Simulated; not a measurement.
# GaPO4 (gallium phosphate): the structure under pressure, part 4 of 4

The task, for GaPO4 (gallium phosphate): follow the structure under pressure.

DFT LDA, scalar-relativistic, plane waves, PAW. Earlier steps stand in the parts before.

**5. Relaxing cell and atoms: 15 GPa**

It takes the final geometry of step 4.

File input.yaml:

```yaml
crystal:
  lattice:
    - [4.4904400601, 0.0, 0.0]
    - [-2.24522003, 3.8888351662, 0.0]
    - [0.0, 0.0, 10.6481936897]
  atoms:
    - { symbol: Ga, position: [0.4337576866, 0.0, 0.3333333333] }
    - { symbol: Ga, position: [0.0, 0.4337576866, 0.6666666667] }
    - { symbol: Ga, position: [0.5662423134, 0.5662423134, 0.0] }
    - { symbol: P, position: [0.4204752992, 0.0, 0.8333333333] }
    - { symbol: P, position: [0.0, 0.4204752992, 0.1666666667] }
    - { symbol: P, position: [0.5795247008, 0.5795247008, 0.5] }
    - { symbol: O, position: [0.3998727544, 0.3605334881, 0.3846207143] }
    - { symbol: O, position: [0.6394665119, 0.0393392663, 0.7179540477] }
    - { symbol: O, position: [0.9606607337, 0.6001272456, 0.051287381] }
    - { symbol: O, position: [0.3605334881, 0.3998727544, 0.6153792857] }
    - { symbol: O, position: [0.0393392663, 0.6394665119, 0.2820459523] }
    - { symbol: O, position: [0.6001272456, 0.9606607337, 0.948712619] }
    - { symbol: O, position: [0.3678912496, 0.3035327332, 0.8619674541] }
    - { symbol: O, position: [0.6964672668, 0.0643585164, 0.1953007875] }
    - { symbol: O, position: [0.9356414836, 0.6321087504, 0.5286341208] }
    - { symbol: O, position: [0.3035327332, 0.3678912496, 0.1380325459] }
    - { symbol: O, position: [0.0643585164, 0.6964672668, 0.8046992125] }
    - { symbol: O, position: [0.6321087504, 0.9356414836, 0.4713658792] }
scf:
  occupations: { method: fixed }
output:
  forces: true
  stress: true
  eigenvalues: true
  write_density: true
  write_potential: true
  elf: true
  volumetric_format: npy
hamiltonian:
  xc: lda
kpoints:
  mp_grid: { grid: [4, 4, 2] }
basis:
  ecutwfc: 600
relax:
  f_tol: 0.004
  max_steps: 80
  cell: { stress_tol: 0.05, p_target: 15.0 }
```

The run is started by

```console
$ dft run input.yaml --threads 8 --pin off --max-ram 16384MiB --backend cpu --events-out ev --progress --plain --runs-dir out
```

Output:

```text
Warning: RAYON_NUM_THREADS=8 ignored (pool sized by the plan → 8); use --threads N
Engine: dft, aarch64-unknown-linux-gnu
Pseudopotentials: kind: paw
Pseudopotential: Ga, paw, valence charge 13, recommended cutoff 420 eV (normal), Ga.paw
Pseudopotential: P, paw, valence charge 5, recommended cutoff 420 eV (normal), P.paw
Pseudopotential: O, paw, valence charge 6, recommended cutoff 420 eV (normal), O.paw
Functional definition: SPW92
  exchange = slater_x
  correlation = pw_c
Crystal: 18 atoms, lattice volume = 185.945 Å³
Basis set: ecut = 600 eV, 6145 PW (Γ)
Bands: 81, of which v1, the nominal top of the filled ones, is band 63 counted from 1 (62 counted from 0)
Symmetry: 6 space group operations
Space group: P3121 (ITA 152), of the structure as read, at distance tolerance 5.7e-5 Å
k-points: 8 of 32 (time reversal used)
Non-local potential: Ga, projectors of the file, l = 0: 2, l = 1: 2, l = 2: 3, l = 3: 1
Non-local potential: P, projectors of the file, l = 0: 2, l = 1: 2, l = 2: 2
Non-local potential: O, projectors of the file, l = 0: 2, l = 1: 2, l = 2: 1
PAW form: soft (Blöchl's): semilocal exchange-correlation on the pseudo side does not see the compensation charge
PAW frozen core: Ga, regenerated for the run's functional, and the local potential with it (the file was generated under x = pbe(κ = 0.804, μ = 0.2195149727645171), c = pbe(β = 0.06672455060314922))
PAW frozen core: P, regenerated for the run's functional, and the local potential with it (the file was generated under x = pbe(κ = 0.804, μ = 0.2195149727645171), c = pbe(β = 0.06672455060314922))
PAW frozen core: O, regenerated for the run's functional, and the local potential with it (the file was generated under x = pbe(κ = 0.804, μ = 0.2195149727645171), c = pbe(β = 0.06672455060314922))
PAW one-centre angular grid: Ga, 590 points (default); XC on 64 Gauss nodes
PAW one-centre angular grid: P, 110 points (default); XC on 64 Gauss nodes
PAW one-centre angular grid: O, 110 points (default); XC on 64 Gauss nodes
Initial density: superposition of atomic densities (neutral atoms: chi_scale 0, normalization atom), corrected by the library's trained network
Initial wavefunctions: pseudopotential atomic-orbital guess
Functional: x = slater, c = lda
SCF iter   1: F=—  HF=-19969.934732 eV  |F-HF|=—  |Δ(HF+E_count)|=         —  Δρ=1.63e-2  dr2=4.06e-1  ethr=1.77e-3  ⟨swp⟩=5.4  Hψ=2654  notcnv=0  defer=122
preconditioner: auto → Resta (q_TF=auto, 2.557 Å⁻¹)  ε∞=3.9  [insulator: Δε(μ)=4.879 eV  Ē_g=17.978 eV  n_scr=50 (ndim 8)  ℏωp=30.6 eV  f_vac=0.045  ε∞_Penn≈3.9]
SCF iter   2: F=—  HF=-19969.814829 eV  |F-HF|=—  |Δ(HF+E_count)|=   1.20e-1  Δρ=4.28e-3  dr2=1.80e-2  ethr=3.22e-4  ⟨swp⟩=3.1  Hψ=1094  notcnv=0  defer=127
SCF iter   3: F=—  HF=-19969.809628 eV  |F-HF|=—  |Δ(HF+E_count)|=   5.20e-3  Δρ=2.04e-3  dr2=5.02e-3  ethr=1.43e-5  ⟨swp⟩=3.2  Hψ=753  notcnv=0  defer=127
SCF iter   4: F=—  HF=-19969.808146 eV  |F-HF|=—  |Δ(HF+E_count)|=   1.48e-3  Δρ=2.62e-4  dr2=9.36e-5  ethr=3.98e-6  ⟨swp⟩=2.1  Hψ=838  notcnv=0  defer=127
SCF iter   5: F=—  HF=-19969.808323 eV  |F-HF|=—  |Δ(HF+E_count)|=   1.77e-4  Δρ=1.48e-4  dr2=2.98e-5  ethr=7.43e-8  ⟨swp⟩=2.0  Hψ=1052  notcnv=0  defer=127
SCF iter   6: F=—  HF=-19969.808312 eV  |F-HF|=—  |Δ(HF+E_count)|=   1.13e-5  Δρ=3.42e-5  dr2=1.85e-6  ethr=2.37e-8  ⟨swp⟩=2.0  Hψ=995  notcnv=0  defer=127
SCF iter   7: F=—  HF=-19969.808311 eV  |F-HF|=—  |Δ(HF+E_count)|=   3.56e-7  Δρ=9.00e-6  dr2=1.35e-7  ethr=1.47e-9  ⟨swp⟩=2.0  Hψ=977  notcnv=0  defer=124
SCF iter   8: F=-19969.808311 eV  HF=-19969.808311 eV  |F-HF|=4.99e-8  |Δ(HF+E_count)|=   7.22e-9  Δρ=5.10e-6  dr2=3.87e-8  ethr=7.94e-11  ⟨swp⟩=21.4  Hψ=6418  notcnv=0
SCF 1 converged in 8 iterations: F = -19969.808311 eV  dr2 = 3.87e-8
relax step   1: F+E_penalty+E_count = -19969.80831138 eV  Δ(F+E_penalty+E_count) = +0.000e0 eV  max|allowed force component| = 6.232e-4 eV/Å  Δτ_max = 0.0000 Å  P = +9.999 GPa  Ω = 185.945 Å³  (8 SCF iters, dr2 threshold 1.00e-7 eV, accepted)
[... from here on, the SCF cycles and remarks between the steps are left out ...]
relax step   2: F+E_penalty+E_count = -19969.32168782 eV  Δ(F+E_penalty+E_count) = +4.866e-1 eV  max|allowed force component| = 1.360e-1 eV/Å  Δτ_max = 0.0391 Å  P = +14.415 GPa  Ω = 179.344 Å³  energy of the carried Pulay correction = +9.862e-4 eV  (6 SCF iters, dr2 threshold 1.80e-6 eV, accepted)
relax step   3: F+E_penalty+E_count = -19969.10539663 eV  Δ(F+E_penalty+E_count) = +2.163e-1 eV  max|allowed force component| = 1.380e-1 eV/Å  Δτ_max = 0.0227 Å  P = +15.802 GPa  Ω = 176.811 Å³  energy of the carried Pulay correction = +1.376e-3 eV  (6 SCF iters, dr2 threshold 1.80e-6 eV, accepted)
relax step   4: F+E_penalty+E_count = -19968.85404698 eV  Δ(F+E_penalty+E_count) = +2.513e-1 eV  max|allowed force component| = 9.958e-1 eV/Å  Δτ_max = 0.0662 Å  P = +10.273 GPa  Ω = 175.676 Å³  energy of the carried Pulay correction = +1.560e-3 eV  (7 SCF iters, dr2 threshold 1.80e-6 eV, rejected (line search))
relax step   5: F+E_penalty+E_count = -19969.03298456 eV  Δ(F+E_penalty+E_count) = +7.241e-2 eV  max|allowed force component| = 4.096e-2 eV/Å  Δτ_max = 0.0214 Å  P = +15.044 GPa  Ω = 175.901 Å³  energy of the carried Pulay correction = +1.517e-3 eV  (11 SCF iters, accepted)
relax step   6: F+E_penalty+E_count = -19969.03561932 eV  Δ(F+E_penalty+E_count) = -2.635e-3 eV  max|allowed force component| = 1.692e-2 eV/Å  Δτ_max = 0.0065 Å  P = +14.963 GPa  Ω = 175.925 Å³  energy of the carried Pulay correction = +1.515e-3 eV  (6 SCF iters, dr2 threshold 1.05e-7 eV, accepted)
relax step   7: F+E_penalty+E_count = -19969.03351152 eV  Δ(F+E_penalty+E_count) = +2.108e-3 eV  max|allowed force component| = 1.897e-2 eV/Å  Δτ_max = 0.0024 Å  P = +15.014 GPa  Ω = 175.902 Å³  energy of the carried Pulay correction = +1.518e-3 eV  (6 SCF iters, dr2 threshold 1.79e-8 eV, rejected (line search))
relax step   8: F+E_penalty+E_count = -19969.03411390 eV  Δ(F+E_penalty+E_count) = +1.505e-3 eV  max|allowed force component| = 1.170e-3 eV/Å  Δτ_max = 0.0012 Å  P = +14.997 GPa  Ω = 175.908 Å³  energy of the carried Pulay correction = +1.517e-3 eV  (7 SCF iters, accepted)
relax step   9: F+E_penalty+E_count = -19969.03266221 eV  Δ(F+E_penalty+E_count) = +1.452e-3 eV  max|allowed force component| = 1.153e-3 eV/Å  Δτ_max = 0.0000 Å  P = +14.996 GPa  Ω = 175.908 Å³  stress off target by 6.10e-3 GPa  SCF on the basis re-selected at this cell (its energy is not comparable with the rows above)  (5 SCF iters)
basis re-selected at this cell: Δ(F+E_penalty+E_count) = +1.452e-3 eV, ΔP = -0.001 GPa vs the last step (what re-selecting the basis moved, of the pressure what is left beyond the Pulay correction that the steps carried, after the strain that the cell walked since its last selection, with what the two solves' SCF thresholds leave and, on support functions, any second-order correction that the steps lacked; it is no measure of the basis error at this ecutwfc). This SCF's stress stands 6.10e-3 GPa from its target on what of the cell is left free (relax.cell.stress_tol is 5.00e-2 GPa) and its largest allowed force component is 1.15e-3 eV/Å (relax.f_tol is 4.00e-3 eV/Å): within both
SCF converged after 5 iterations
Free energy (F): -19969.032662 eV
Harris-Foulkes:  -19969.032662 eV  (|F-HF|=8.00e-11)
Internal energy: -19969.032662 eV  (E = F + TS)
E sigma→0 (E₀):  -19969.032662 eV
Fermi energy:    6.512189 eV
--- Per-component energies (eV) ---
  E_band       = -247.905410
  E_kinetic    = 2725.794240
  E_local      = -10392.285611  (includes V_loc(G=0)·N_el)
  E_nonlocal   = 2009.776332
  E_hartree    = 4332.014831
  E_xc         = -1268.218811
  E_vxc        = -1489.146905  (∫ρ·V_xc dr)
  E_paw        = -9162.273154  (= ΣΔE_a)
  E_vpaw       = -1766.081183  (= ΣTr[D̂ρ^β])
  E_aug_tail   = 0.007516  (compensation charges beyond the density's cutoff)
  E_ewald      = -8220.548557
  E_core_change = 6.700552  (= ΣΔE_core)
  E_smearing   = -0.000000  (= −TS)
  E_closure    = -0.000000  (closes the sum)
  Σ components = -19969.032662   (vs F -19969.032662, Δ=0.00e0)
--- Forces (eV/Å), atoms counted from 1 ---
  atom   1  Ga    -0.00040792     0.00000000     0.00000000
  atom   2  Ga     0.00020396    -0.00035327    -0.00000000
  atom   3  Ga     0.00020396     0.00035327     0.00000000
  atom   4  P     -0.00041838     0.00000000     0.00000000
  atom   5  P      0.00020919    -0.00036233    -0.00000000
  atom   6  P      0.00020919     0.00036233     0.00000000
  atom   7  O     -0.00027021    -0.00008804    -0.00009367
  atom   8  O      0.00021135    -0.00018998    -0.00009367
  atom   9  O      0.00005886     0.00027803    -0.00009367
  atom  10  O      0.00005886    -0.00027803     0.00009367
  atom  11  O     -0.00027021     0.00008804     0.00009367
  atom  12  O      0.00021135     0.00018998     0.00009367
  atom  13  O      0.00033368    -0.00113907    -0.00052354
  atom  14  O      0.00081962     0.00085851    -0.00052354
  atom  15  O     -0.00115330     0.00028056    -0.00052354
  atom  16  O     -0.00115330    -0.00028056     0.00052354
  atom  17  O      0.00033368     0.00113907     0.00052354
  atom  18  O      0.00081962    -0.00085851     0.00052354
  max |Σ_I F_I| component: 2.53e-16 eV/Å
--- Stress (GPa, compression-positive) ---
       14.993897      -0.000000      -0.000000
       -0.000000      14.993897       0.000000
       -0.000000       0.000000      15.000551
  P = ⅓ Tr σ = 14.9961 GPa (149.961 kbar)
--- Band table (eV; the first three rows and the last of 8) ---
  k-point 0: bands = ["-14.5750", "-14.1499", "-14.1499", "-11.8445", "-11.8445", "-11.4653", "-11.4059", "-11.4059", "-11.3672", "-11.0523", "-11.0523", "-10.8175", "-6.2228", "-6.2228", "-6.1477", "-6.1477", "-6.1448", "-6.0979", "-6.0865", "-6.0865", "-6.0182", "-6.0182", "-6.0032", "-5.9556", "-5.9218", "-5.9218", "-5.8999", "-2.5074", "-1.6846", "-1.6846", "-0.0617", "0.0258", "0.0258", "0.8218", "0.8218", "0.8999", "1.1466", "1.2392", "1.2392", "2.8158", "2.8158", "2.9497", "3.2780", "3.2780", "3.8338", "3.8338", "3.9450", "4.1277", "4.2939", "4.2939", "4.4632", "4.4824", "4.9751", "4.9751", "5.5685", "5.5736", "5.5736", "5.6688", "5.6688", "5.6969", "5.9856", "6.3194", "6.3194", "11.5854", "13.3193", "13.3193", "14.7277", "14.7277", "15.8544", "15.8544", "15.9010", "16.9219", "16.9219", "16.9659", "17.2269", "17.2269", "17.6957", "17.7635", "18.1394", "18.4690", "18.4690"]
[... 3 lines left out ...]
--- Relaxed structure (8 steps of the walk, 6 accepted, 1 SCFs on fresh bases) ---
  F+E_penalty+E_count = -19969.03266221 eV   max|allowed force component| = 1.153e-3 eV/Å   (the final SCF, on the basis selected at the relaxed cell)
  cell:  # Å, volume = 175.9083 Å³
    - [4.390597075688652, -2.8225516259310923e-11, -5.194992115885773e-45]
    - [-2.195298537819882, 3.8023686053421537, 6.998376265514987e-34]
    - [1.9537747919932092e-89, 1.9162567402148955e-33, 10.536797989662213]
  atoms:
    - { symbol: Ga, position: [0.4274767318254273, 1.9060205867176554e-19, 0.33333333333333337] }
    - { symbol: Ga, position: [5.551115123125783e-17, 0.4274767318254274, 0.6666666666666667] }
    - { symbol: Ga, position: [0.5725232681745724, 0.5725232681745724, 7.0708534919444e-21] }
    - { symbol: P, position: [0.4094645434388933, 2.7819844586237437e-19, 0.8333333333333333] }
    - { symbol: P, position: [2.7755575615628914e-17, 0.4094645434388933, 0.16666666666666669] }
    - { symbol: P, position: [0.5905354565611066, 0.5905354565611066, 0.49999999999999994] }
    - { symbol: O, position: [0.3979170936861465, 0.37140205510677515, 0.38381183458092744] }
    - { symbol: O, position: [0.628597944893225, 0.02651503857937138, 0.7171451679142606] }
    - { symbol: O, position: [0.9734849614206287, 0.6020829063138536, 0.050478501247594086] }
    - { symbol: O, position: [0.37140205510677515, 0.39791709368614653, 0.6161881654190725] }
    - { symbol: O, position: [0.026515038579371375, 0.6285979448932248, 0.28285483208573925] }
    - { symbol: O, position: [0.6020829063138534, 0.9734849614206287, 0.9495214987524058] }
    - { symbol: O, position: [0.3527142003906646, 0.30866562526352903, 0.8609503085118394] }
    - { symbol: O, position: [0.6913343747364712, 0.0440485751271356, 0.19428364184517286] }
    - { symbol: O, position: [0.9559514248728642, 0.6472857996093354, 0.5276169751785063] }
    - { symbol: O, position: [0.30866562526352903, 0.35271420039066476, 0.1390496914881605] }
    - { symbol: O, position: [0.04404857512713567, 0.691334374736471, 0.805716358154827] }
    - { symbol: O, position: [0.6472857996093353, 0.9559514248728644, 0.47238302482149375] }
```

Wall time 29 s (8 threads of Arm Neoverse V2, shared host); peak memory 1 GiB.

Step by step:

| step | E - E(step 1) (eV/cell) | largest force component (eV/Å) | pressure (GPa) | volume (Å³) |
| --- | --- | --- | --- | --- |
| 1 | 0.0000 | 0.0006 | 10.00 | 185.94 |
| 2 | 0.4866 | 0.1360 | 14.42 | 179.34 |
| 3 | 0.7029 | 0.1380 | 15.80 | 176.81 |
| 4 | 0.9543 | 0.9958 | 10.27 | 175.68 |
| 5 | 0.7753 | 0.0410 | 15.04 | 175.90 |
| 6 | 0.7727 | 0.0169 | 14.96 | 175.92 |
| 7 | 0.7748 | 0.0190 | 15.01 | 175.90 |
| 8 | 0.7742 | 0.0012 | 15.00 | 175.91 |
| 9 | 0.7756 | 0.0012 | 15.00 | 175.91 |

Step 1 is the start. Step 9 repeats the geometry before it on a plane-wave basis chosen anew for that cell, so its energy need not be comparable with the rows above. Steps 4, 7 were tried and not accepted.

«Before» is this run's own start.

|  | before | after | change |
| --- | --- | --- | --- |
| a (Å) | 4.490 | 4.391 | -2.2 % |
| b (Å) | 4.490 | 4.391 | -2.2 % |
| c (Å) | 10.648 | 10.537 | -1.0 % |
| volume (Å³/atom) | 10.33 | 9.77 | -5.4 % |
| shortest distance (Å) | 1.526 | 1.524 | -0.2 % |
| space group (0.01 Å) | P3_121 | P3_121 | same |

Forces and stress were held to the start's 6 operations: a distortion of lower symmetry was not tested.

Density in a lattice plane of the grid's cell (edges 4.39 and 10.54 Å, at 0.000 of the third edge), which holds Ga and P and O.

Values in e/Å³, 12 rows by 6 columns:
```
 0.04  0.14  0.39  2.33  4.11  0.27
 0.06  0.38  0.29  0.40  0.34  0.06
 0.04  0.14  0.39  2.33  4.07  0.27
 0.03  0.03  0.08  0.99  2.05  0.19
 0.04  0.05  0.03  0.07  0.16  0.07
 0.06  0.06  0.06  0.65  5.28  0.78
 0.04  0.08  0.30  0.72  1.89  0.39
 0.03  0.16  9.92 15.96  0.26  0.06
 0.04  0.08  0.32  0.75  1.96  0.39
 0.06  0.06  0.06  0.66  5.39  0.78
 0.04  0.05  0.03  0.08  0.17  0.08
 0.03  0.03  0.08  0.94  1.94  0.19
```
Columns run along the first of these edges and rows up along the second, over one cell in 6 and 12 even steps from the bottom left corner. Atoms in the plane (fractional): Ga at (0.43, 0.33), P at (0.41, 0.83), O at (0.63, 0.72), O at (0.60, 0.95).

ELF in the same plane.

Ten even steps from ' ' (0.01) to '@' (0.86):
```
      ..**@@==%%@@::
  ..::--++@@@@@@##  
  ..::..  ..++::    
  ..--::  **##++::  
    ::::**@@##@@%%..
      ..**@@**%%%%::
        --%%@@%%==  
                    
          ==##%%++  
        ::@@@@%%@@--
        ::%%%%##@@++
    ......::**%%##::
    ....    ....    
    ....    ::--::  
      ....--%%@@%%--
        ::@@%%**@@++
        ..%%@@@@%%::
          ..--==::  
          ::--..    
        ++@@@@@@**..
```
Columns run along the first of these edges and rows up along the second, over one cell in 10 and 20 even steps from the bottom left corner. Atoms in the plane (fractional): Ga at (0.43, 0.33), P at (0.41, 0.83), O at (0.63, 0.72), O at (0.60, 0.95).

Both are smooth fields of the valence electrons: close to the nuclei they are not physical.

Outside the cores ELF peaks at 0.88 beside O, off the lines to its neighbours, 0.6 Å from O; 0.86 on the P–O line, 0.7 Å from P.

**6. Summary of results**

The summary covers parts 1 to 4.

| step | volume (Å³/atom) | pressure (GPa) | energy above the lowest (meV/atom) | gap on the mesh (eV) | time |
| --- | --- | --- | --- | --- | --- |
| 2 | 12.27 | 0.0 | 0.0 | 4.75 | 28 s |
| 3 | 11.09 | 5.0 | 16.7 | 4.94 | 29 s |
| 4 | 10.33 | 10.0 | 51.7 | 5.03 | 29 s |
| 5 | 9.77 | 15.0 | 94.8 | 5.07 | 29 s |

| quantity | value |
| --- | --- |
| relaxed cell, step 2 | a = 4.827 Å, b = 4.827 Å, c = 10.946 Å, α = 90.00°, β = 90.00°, γ = 120.00° |

**Reading.** From 5 to 15 GPa the volume falls by 11.9 %, and the gap on the mesh goes from 4.94 eV to 5.07 eV. The space group stays P3_121, which the runs' symmetry holds.

The gaps are Kohn-Sham values of a semilocal functional, not quasiparticle or optical gaps. Such gaps usually fall short of the measured ones.
